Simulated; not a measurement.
# Si₅H₁₂: one molecule under many settings

Aim: run Si₅H₁₂ under a spread of inputs, and see what each costs and gives.

Method: the settings change from run to run; program: unnamed code, Gaussian basis.

1 further run of the same task is left out (it didn't finish). Runs told in other sessions of the task aren't counted.

**1. The relaxed structure**

An earlier PBE0-D4 in a triple-zeta def2 set relaxation fixed the geometry.

17 atoms, charge 0, spin multiplicity 1.

Atoms are counted from 1 here; the program's logs count them from 0.

Bond lengths: Si1–Si2 2.338 Å, Si1–H6 1.488 Å, Si1–H7 1.488 Å, Si1–H8 1.488 Å, Si2–Si3 2.338 Å, Si2–H9 1.491 Å, Si2–H10 1.491 Å, Si3–Si4 2.338 Å, Si3–Si5 2.337 Å, Si3–H11 1.493 Å, Si4–H12 1.488 Å, Si4–H13 1.488 Å, Si4–H14 1.488 Å, Si5–H15 1.488 Å, Si5–H16 1.488 Å, Si5–H17 1.488 Å. Angles: Si2–Si1–H6 109.6°, Si2–Si1–H7 109.7°, Si2–Si1–H8 111.5°, H6–Si1–H7 108.6°, H6–Si1–H8 108.7°, H7–Si1–H8 108.8°, Si1–Si2–Si3 110.5°, Si1–Si2–H9 109.5°, Si1–Si2–H10 110.1°, Si3–Si2–H9 108.6°, Si3–Si2–H10 110.1°, H9–Si2–H10 108.0°, Si2–Si3–Si4 109.3°, Si2–Si3–Si5 110.0°, Si2–Si3–H11 108.9°, Si4–Si3–Si5 110.0°, Si4–Si3–H11 109.0°, Si5–Si3–H11 109.6° and more.

**2. HF/aug-pcseg-2**

Set apart from the defaults: atoms shaken by 0.15 Å.

Contents of in.yaml:

```yaml
crystal:
  periodic: [false, false, false]
  atoms:
    - {symbol: Si, position_ang: [-2.725937, -0.405040, -1.236140]}
    - {symbol: Si, position_ang: [-1.296806, -1.183123, 0.047613]}
    - {symbol: Si, position_ang: [0.318007, 0.195048, 0.886774]}
    - {symbol: Si, position_ang: [1.153489, 1.503081, -1.124998]}
    - {symbol: Si, position_ang: [1.863048, -0.555657, 2.035498]}
    - {symbol: H, position_ang: [-2.244685, 0.554596, -2.078937]}
    - {symbol: H, position_ang: [-3.420837, 0.680079, -0.486349]}
    - {symbol: H, position_ang: [-3.511174, -1.455975, -1.924638]}
    - {symbol: H, position_ang: [-0.021194, -2.228580, -0.571687]}
    - {symbol: H, position_ang: [-1.611474, -1.880354, 0.991618]}
    - {symbol: H, position_ang: [-0.534345, 1.378657, 1.724971]}
    - {symbol: H, position_ang: [2.213325, 0.702869, -1.956394]}
    - {symbol: H, position_ang: [0.301338, 2.051031, -1.788832]}
    - {symbol: H, position_ang: [2.138822, 2.883861, -0.469471]}
    - {symbol: H, position_ang: [3.139964, 0.743270, 2.543274]}
    - {symbol: H, position_ang: [1.228428, -1.675348, 3.236893]}
    - {symbol: H, position_ang: [2.668586, -1.549570, 1.029418]}
basis:
  gaussian: {orbitals: aug-pcseg-2}
hamiltonian: {xc: {name: HF}}
output: {forces: true}
```

Run with:

```bash
$ dft run in.yaml --threads 4 --pin off --events-out ev --progress --plain --max-ram 11315MiB
```

The program printed:

```text
Functional definition: HF
  name "HF"
  cite "Fock, Z. Phys. 61, 126 (1930) doi:10.1007/BF01340294"
  parent pbe
  exchange = exact_x
  correlation = 0
2761 factors; their error is unknown
mean field evaluation 1: about -39490.4904 eV, gradient 2.2e1 eV
mean field evaluation 2: about -39493.3341 eV, gradient 7.2e0 eV
mean field evaluation 4: about -39493.7207 eV, gradient 4.9e-1 eV
mean field evaluation 8: about -39494.6277 eV, gradient 5.3e-1 eV
mean field -39494.62778169 eV, -1451.4008005568 hartree, gradient 1.8e-5 eV, S^2 0.000000; 0 other end points of the search recorded, 0 dependent functions left out
the calculation of the forces begins
reference -39494.62778169 eV, -1451.4008005568 hartree; 41, 41 occupied and 485, 485 virtual orbitals, 2761 factors
Total energy: -39494.62778169 eV, -1451.4008005568 hartree
Atom 0 at    -2.725937    -0.405040    -1.236140 Å, force    -4.348544     1.232282    -1.616151 eV/Å
Atom 1 at    -1.296806    -1.183123     0.047613 Å, force     8.776496     0.360526    -4.097922 eV/Å
Atom 2 at     0.318007     0.195048     0.886774 Å, force    -4.796457     5.925428    -2.822459 eV/Å
Atom 3 at     1.153489     1.503081    -1.124998 Å, force     9.444647    -2.631117     6.823894 eV/Å
Atom 4 at     1.863048    -0.555657     2.035498 Å, force     6.135302    -3.345986     3.799091 eV/Å
Atom 5 at    -2.244685     0.554596    -2.078937 Å, force     1.574519     1.209070    -2.375789 eV/Å
Atom 6 at    -3.420837     0.680079    -0.486349 Å, force    -0.722070    -0.795431     0.538138 eV/Å
Atom 7 at    -3.511174    -1.455975    -1.924638 Å, force    -0.210291     0.274836     0.143839 eV/Å
Atom 8 at    -0.021194    -2.228580    -0.571687 Å, force    -2.275190     1.411902     0.280835 eV/Å
Atom 9 at    -1.611474    -1.880354     0.991618 Å, force    -3.149753    -5.164195     6.950275 eV/Å
Atom 10 at    -0.534345     1.378657     1.724971 Å, force     1.335661    -1.528134    -0.985251 eV/Å
Atom 11 at     2.213325     0.702869    -1.956394 Å, force    -1.214436     0.622481     0.620511 eV/Å
Atom 12 at     0.301338     2.051031    -1.788832 Å, force    -6.624476     3.805243    -5.142380 eV/Å
Atom 13 at     2.138822     2.883861    -0.469471 Å, force    -1.721571    -2.408899    -1.068551 eV/Å
Atom 14 at     3.139964     0.743270     2.543274 Å, force    -2.594543    -2.512459    -0.672845 eV/Å
Atom 15 at     1.228428    -1.675348     3.236893 Å, force     1.277185     2.242435    -1.750638 eV/Å
Atom 16 at     2.668586    -1.549570     1.029418 Å, force    -0.886478     1.302019     1.375403 eV/Å
Dipole moment:    -0.556688    -0.219762    -0.161950 e Å
```

Wall time 18 s (4 threads of Arm Neoverse V2, shared host); peak memory 2.5 GiB.

Largest force 11.945 eV/Å, dipole 2.98 D.

**3. wB97M-V/6-31G***

Set apart from the defaults: unrestricted orbitals, high accuracy.

Contents of in.yaml:

```yaml
crystal:
  periodic: [false, false, false]
  atoms:
    - {symbol: Si, position_ang: [-2.743655, -0.242074, -1.378449]}
    - {symbol: Si, position_ang: [-1.078967, -1.236151, -0.072244]}
    - {symbol: Si, position_ang: [0.365779, 0.387977, 0.788428]}
    - {symbol: Si, position_ang: [1.294224, 1.610986, -0.974073]}
    - {symbol: Si, position_ang: [2.059842, -0.630500, 2.035103]}
    - {symbol: H, position_ang: [-2.118652, 0.463080, -2.529558]}
    - {symbol: H, position_ang: [-3.492566, 0.752259, -0.563838]}
    - {symbol: H, position_ang: [-3.702350, -1.253018, -1.900475]}
    - {symbol: H, position_ang: [-0.286103, -2.180652, -0.909526]}
    - {symbol: H, position_ang: [-1.696063, -2.012948, 1.040134]}
    - {symbol: H, position_ang: [-0.413650, 1.311625, 1.664228]}
    - {symbol: H, position_ang: [2.020390, 0.684705, -1.884458]}
    - {symbol: H, position_ang: [0.232063, 2.304725, -1.751058]}
    - {symbol: H, position_ang: [2.254472, 2.626665, -0.464008]}
    - {symbol: H, position_ang: [2.995653, 0.382554, 2.593759]}
    - {symbol: H, position_ang: [1.483687, -1.420556, 3.156411]}
    - {symbol: H, position_ang: [2.825896, -1.548667, 1.149632]}
basis:
  gaussian: {orbitals: "6-31G*"}
magnetization: {spin_polarized: true, initial_magnetization: 0}
hamiltonian: {xc: {name: wB97M-V}}
accuracy: high
output: {forces: true}
```

The command is unchanged.

The program printed:

```text
Functional definition: wB97M-V
  name "wB97M-V"
  cite "Mardirossian & Head-Gordon, J. Chem. Phys. 144, 214110 (2016) doi:10.1063/1.4952647"
  cite "Becke, J. Chem. Phys. 107, 8554 (1997) doi:10.1063/1.475007"
  cite "Vydrov & Van Voorhis, J. Chem. Phys. 133, 244103 (2010) doi:10.1063/1.3521275"
  # Of w^i u^j: cxij and so on, Table III.
  parameter omega = 0.3/bohr
  parameter cx = 0.15
  parameter cx01 = 1.007
  parameter cx10 = 0.259
  parameter css00 = 0.443
  parameter css04 = -1.437
  parameter css10 = -4.535
  parameter css20 = -3.390
  parameter css43 = 4.278
  parameter cos00 = 1.000
  parameter cos10 = 1.358
  parameter cos20 = 2.924
  parameter cos21 = -8.812
  parameter cos60 = -1.390
  parameter cos61 = 9.142
  parameter b = 6.0
  parameter c = 0.01
  gx(w, u) = 1 - cx + cx01*u + cx10*w
  gss(w, u) = css00 + css04*u^4 + css10*w + css20*w^2 + css43*w^4*u^3
  gos(w, u) = cos00 + cos10*w + (cos20 + cos21*u)*w^2 + (cos60 + cos61*u)*w^6
  exchange = spin_sum(e_x_unif_sr(omega)*gx(b97_w, b97_u_x)) + cx*exact_x_sr(omega) + exact_x_lr(omega)
  correlation = spin_sum(e_c_pw_mod_same_spin*gss(b97_w, b97_u_same))
      + integral(e_c_pw_mod_opposite_spin*gos(b97_w_opposite, b97_u_opposite)) + vv10(b, c)
2775 factors; integrals over basis functions are off by at most 9.9e-9 eV
641 factors; integrals over basis functions are off by at most 2.2e-9 eV
mean field evaluation 1: about -39576.2563 eV, gradient 6.3e0 eV
mean field evaluation 2: about -39576.7003 eV, gradient 1.4e0 eV
mean field evaluation 4: about -39576.9323 eV, gradient 4.6e-1 eV
mean field evaluation 8: about -39576.9345 eV, gradient 4.9e-3 eV
mean field evaluation 16: about -39576.9345 eV, gradient 1.2e-6 eV
mean field -39576.93445356 eV, -1454.4255149585 hartree, gradient 6.6e-8 eV, S^2 0.000000; 0 other end points of the search recorded, 0 dependent functions left out
the calculation of the forces begins
reference -39576.93446091 eV, -1454.4255152289 hartree; 41, 41 occupied and 78, 78 virtual orbitals, 2775 factors
Total energy: -39576.93446091 eV, -1454.4255152289 hartree
Atom 0 at    -2.743655    -0.242074    -1.378449 Å, force    -0.015905    -0.022056     0.006502 eV/Å
Atom 1 at    -1.078967    -1.236151    -0.072244 Å, force    -0.028120    -0.006760    -0.019989 eV/Å
Atom 2 at     0.365779     0.387977     0.788428 Å, force     0.004513     0.013715     0.030995 eV/Å
Atom 3 at     1.294224     1.610986    -0.974073 Å, force     0.005275     0.018363    -0.006856 eV/Å
Atom 4 at     2.059842    -0.630500     2.035103 Å, force     0.012811    -0.003441     0.023281 eV/Å
Atom 5 at    -2.118652     0.463080    -2.529558 Å, force    -0.026698    -0.019060     0.035788 eV/Å
Atom 6 at    -3.492566     0.752259    -0.563838 Å, force     0.027461    -0.029609    -0.040536 eV/Å
Atom 7 at    -3.702350    -1.253018    -1.900475 Å, force     0.038332     0.049833     0.017163 eV/Å
Atom 8 at    -0.286103    -2.180652    -0.909526 Å, force    -0.027168     0.021059     0.035531 eV/Å
Atom 9 at    -1.696063    -2.012948     1.040134 Å, force     0.028488     0.017100    -0.044167 eV/Å
Atom 10 at    -0.413650     1.311625     1.664228 Å, force     0.022774    -0.026541    -0.028270 eV/Å
Atom 11 at     2.020390     0.684705    -1.884458 Å, force    -0.027780     0.037827     0.025170 eV/Å
Atom 12 at     0.232063     2.304725    -1.751058 Å, force     0.042072    -0.022261     0.020502 eV/Å
Atom 13 at     2.254472     2.626665    -0.464008 Å, force    -0.034933    -0.041039    -0.028441 eV/Å
Atom 14 at     2.995653     0.382554     2.593759 Å, force    -0.030902    -0.045082    -0.021454 eV/Å
Atom 15 at     1.483687    -1.420556     3.156411 Å, force     0.030107     0.027047    -0.045461 eV/Å
Atom 16 at     2.825896    -1.548667     1.149632 Å, force    -0.020328     0.030903     0.040242 eV/Å
Dipole moment:    -0.012636    -0.002098     0.019118 e Å
```

Run time: 86 s. Hardware: 4 threads of Arm Neoverse V2, shared host; peak memory 2.4 GiB.

Largest force 0.065 eV/Å, dipole 0.11 D, ⟨S²⟩ 0.000.

**4. r2SCAN/x2c-TZVPPall**

This run has charge +1, multiplicity 2, density fitting with cc-pVTZ-jkfit.

in.yaml: that of step 3 with these lines changed.

```diff
@@ -21,6 +21,5 @@
 basis:
-  gaussian: {orbitals: "6-31G*"}
-magnetization: {spin_polarized: true, initial_magnetization: 0}
-hamiltonian: {xc: {name: wB97M-V}}
-accuracy: high
-output: {forces: true}
+  gaussian: {orbitals: x2c-TZVPPall, fitting: {mean_field: cc-pVTZ-jkfit}}
+total_charge: 1
+magnetization: {spin_polarized: true, initial_magnetization: 1}
+hamiltonian: {xc: {name: r2SCAN}}
```

The command is unchanged.

The program printed:

```text
Functional definition: r2SCAN
  name "r2SCAN"
  cite "Furness, Kaplan, Ning, Perdew & Sun, J. Phys. Chem. Lett. 11, 8208 (2020) doi:10.1021/acs.jpclett.0c02405"
  cite "Furness, Kaplan, Ning, Perdew & Sun, J. Phys. Chem. Lett. 11, 9248 (2020) doi:10.1021/acs.jpclett.0c03077"
  parent r2scan
  parameter k0 = 0.174
  parameter k1 = 0.065
  parameter a1 = 4.9479
  exchange = r2scan_x(k0 = k0, k1 = k1, a1 = a1)
  correlation = r2scan_c
965 factors; integrals over basis functions are off by at most 9.9e-1 eV
mean field evaluation 1: about -39652.5620 eV, gradient 1.6e1 eV
mean field evaluation 2: about -39651.9622 eV, gradient 1.6e1 eV
mean field evaluation 4: about -39654.1408 eV, gradient 5.8e0 eV
mean field evaluation 8: about -39654.4218 eV, gradient 2.4e-1 eV
mean field evaluation 16: about -39654.4185 eV, gradient 4.6e-3 eV
mean field evaluation 32: about -39652.1326 eV, gradient 9.1e0 eV
mean field -39654.41849784 eV, -1457.2730010656 hartree, gradient 7.7e-6 eV, S^2 0.758879; 6 other end points of the search recorded, 0 dependent functions left out
reference -39654.41852128 eV, -1457.2730019269 hartree; 41, 40 occupied and 337, 338 virtual orbitals, 965 factors
Total energy: -39654.41852128 eV, -1457.2730019269 hartree
Relativity: scalar
```

It took 37 s on 4 threads of Arm Neoverse V2, shared host; peak memory 1.1 GiB.

⟨S²⟩ 0.759.

**5. wB97X-V/def2-TZVPD**

Set apart from the defaults: atoms shaken by 0.08 Å, the search for lower states set to full.

Contents of in.yaml:

```yaml
crystal:
  periodic: [false, false, false]
  atoms:
    - {symbol: Si, position_ang: [-2.735795, -0.255743, -1.208774]}
    - {symbol: Si, position_ang: [-1.153814, -1.277656, -0.071208]}
    - {symbol: Si, position_ang: [0.425318, 0.439849, 0.814679]}
    - {symbol: Si, position_ang: [1.336454, 1.698274, -0.894932]}
    - {symbol: Si, position_ang: [2.106375, -0.563967, 2.079890]}
    - {symbol: H, position_ang: [-2.256626, 0.480063, -2.465224]}
    - {symbol: H, position_ang: [-3.414081, 0.812972, -0.641389]}
    - {symbol: H, position_ang: [-3.711047, -1.242143, -1.753227]}
    - {symbol: H, position_ang: [-0.226194, -2.225723, -0.844540]}
    - {symbol: H, position_ang: [-1.674345, -2.002705, 1.049449]}
    - {symbol: H, position_ang: [-0.475558, 1.387338, 1.753970]}
    - {symbol: H, position_ang: [1.892390, 0.717501, -1.834666]}
    - {symbol: H, position_ang: [0.259968, 2.276117, -1.780449]}
    - {symbol: H, position_ang: [2.191983, 2.710608, -0.555788]}
    - {symbol: H, position_ang: [2.945891, 0.402664, 2.626065]}
    - {symbol: H, position_ang: [1.486097, -1.354267, 3.139946]}
    - {symbol: H, position_ang: [2.892257, -1.510433, 1.189168]}
basis:
  gaussian: {orbitals: def2-TZVPD}
hamiltonian: {xc: {name: wB97X-V}}
scf: {lower_state_search: full}
```

The command is unchanged.

The program printed:

```text
Functional definition: wB97X-V
  name "wB97X-V"
  cite "Mardirossian & Head-Gordon, Phys. Chem. Chem. Phys. 16, 9904 (2014) doi:10.1039/C3CP54374A"
  cite "Becke, J. Chem. Phys. 107, 8554 (1997) doi:10.1063/1.475007"
  cite "Vydrov & Van Voorhis, J. Chem. Phys. 133, 244103 (2010) doi:10.1063/1.3521275"
  parameter omega = 0.3/bohr
  parameter cx = 0.167
  parameter cx1 = 0.603
  parameter cx2 = 1.194
  parameter css0 = 0.556
  parameter css1 = -0.257
  parameter cos0 = 1.219
  parameter cos1 = -1.850
  parameter b = 6.0
  parameter c = 0.01
  exchange = spin_sum(e_x_unif_sr(omega)*poly(b97_u_x, 1 - cx, cx1, cx2)) + cx*exact_x_sr(omega) + exact_x_lr(omega)
  correlation = spin_sum(e_c_pw_same_spin*poly(b97_u_same, css0, css1))
      + integral(e_c_pw_opposite_spin*poly(b97_u_opposite, cos0, cos1)) + vv10(b, c)
2032 factors; their error is unknown
782 factors; integrals over basis functions are off by at most 3.6e-6 eV
mean field evaluation 1: about -39576.5984 eV, gradient 1.3e1 eV
mean field evaluation 2: about -39577.5041 eV, gradient 3.5e0 eV
mean field evaluation 4: about -39577.5863 eV, gradient 2.9e-1 eV
mean field evaluation 8: about -39577.6026 eV, gradient 2.2e-2 eV
mean field evaluation 16: about -39576.6192 eV, gradient 1.3e1 eV
mean field -39577.60258270 eV, -1454.4500682515 hartree, gradient 5.4e-5 eV, S^2 0.000000; 0 other end points of the search recorded, 0 dependent functions left out
reference -39577.60257906 eV, -1454.4500681181 hartree; 41, 41 occupied and 282, 282 virtual orbitals, 2032 factors
Total energy: -39577.60257906 eV, -1454.4500681181 hartree
```

Run time: 22 s. Hardware: 4 threads of Arm Neoverse V2, shared host; peak memory 1.5 GiB.

**6. wPBEh/def2-TZVPP**

Options: atoms shaken by 0.08 Å, a grid of angular degree 11, high accuracy.

Contents of in.yaml:

```yaml
crystal:
  periodic: [false, false, false]
  atoms:
    - {symbol: Si, position_ang: [-2.783438, -0.268044, -1.432626]}
    - {symbol: Si, position_ang: [-1.196786, -1.216297, -0.006019]}
    - {symbol: Si, position_ang: [0.418620, 0.284412, 0.839031]}
    - {symbol: Si, position_ang: [1.292023, 1.640384, -0.912315]}
    - {symbol: Si, position_ang: [2.061972, -0.625224, 2.124311]}
    - {symbol: H, position_ang: [-2.240527, 0.433755, -2.627264]}
    - {symbol: H, position_ang: [-3.523804, 0.725982, -0.623630]}
    - {symbol: H, position_ang: [-3.672315, -1.289448, -2.012264]}
    - {symbol: H, position_ang: [-0.416122, -2.222063, -0.975171]}
    - {symbol: H, position_ang: [-1.741474, -2.032607, 0.942575]}
    - {symbol: H, position_ang: [-0.389563, 1.304523, 1.734473]}
    - {symbol: H, position_ang: [1.999993, 0.729960, -1.695844]}
    - {symbol: H, position_ang: [0.183807, 2.270611, -1.846437]}
    - {symbol: H, position_ang: [2.318943, 2.597759, -0.559094]}
    - {symbol: H, position_ang: [2.825528, 0.248734, 2.763775]}
    - {symbol: H, position_ang: [1.507007, -1.470294, 3.186177]}
    - {symbol: H, position_ang: [2.798935, -1.712882, 1.061598]}
basis:
  gaussian: {orbitals: def2-TZVPP, final_grid: {core_spheres: 5, valence_spheres: 4, degree: 11}}
hamiltonian: {xc: {name: wPBEh}}
accuracy: high
```

The command is unchanged.

The program printed:

```text
Functional definition: wPBEh
  name "wPBEh"
  cite "Heyd, Scuseria & Ernzerhof, J. Chem. Phys. 118, 8207 (2003) doi:10.1063/1.1564060"
  cite "Krukau, Vydrov, Izmaylov & Scuseria, J. Chem. Phys. 125, 224106 (2006) doi:10.1063/1.2404663"
  cite "Heyd & Scuseria, J. Chem. Phys. 120, 7274 (2004) doi:10.1063/1.1668634"
  cite "Ernzerhof & Perdew, J. Chem. Phys. 109, 3313 (1998) doi:10.1063/1.476928"
  cite "Perdew, Burke & Ernzerhof, Phys. Rev. Lett. 77, 3865 (1996) doi:10.1103/PhysRevLett.77.3865"
  parent pbe
  parameter a = 0.25
  parameter omega = 0.11/bohr
  exchange = wpbe_x - a*pbe_x_sr(omega) + a*exact_x_sr(omega)
  correlation = pbe_c
6656 factors; integrals over basis functions are off by at most 1.0e-7 eV
172 factors; integrals over basis functions are off by at most 1.1e-9 eV
mean field evaluation 1: about -39567.1182 eV, gradient 2.0e1 eV
mean field evaluation 2: about -39568.2218 eV, gradient 1.0e1 eV
mean field evaluation 4: about -39568.5517 eV, gradient 7.2e-1 eV
mean field evaluation 8: about -39568.7134 eV, gradient 2.0e-1 eV
mean field evaluation 16: about -39568.7135 eV, gradient 6.6e-5 eV
mean field -39568.71354680 eV, -1454.1234022074 hartree, gradient 1.1e-8 eV, S^2 0.000000; 0 other end points of the search recorded, 0 dependent functions left out
reference -39568.71355661 eV, -1454.1234025680 hartree; 41, 41 occupied and 337, 337 virtual orbitals, 6656 factors
Total energy: -39568.71355661 eV, -1454.1234025680 hartree
```

It took 35 s on 4 threads of Arm Neoverse V2, shared host; peak memory 4.8 GiB.

[end of part 1 of 2]
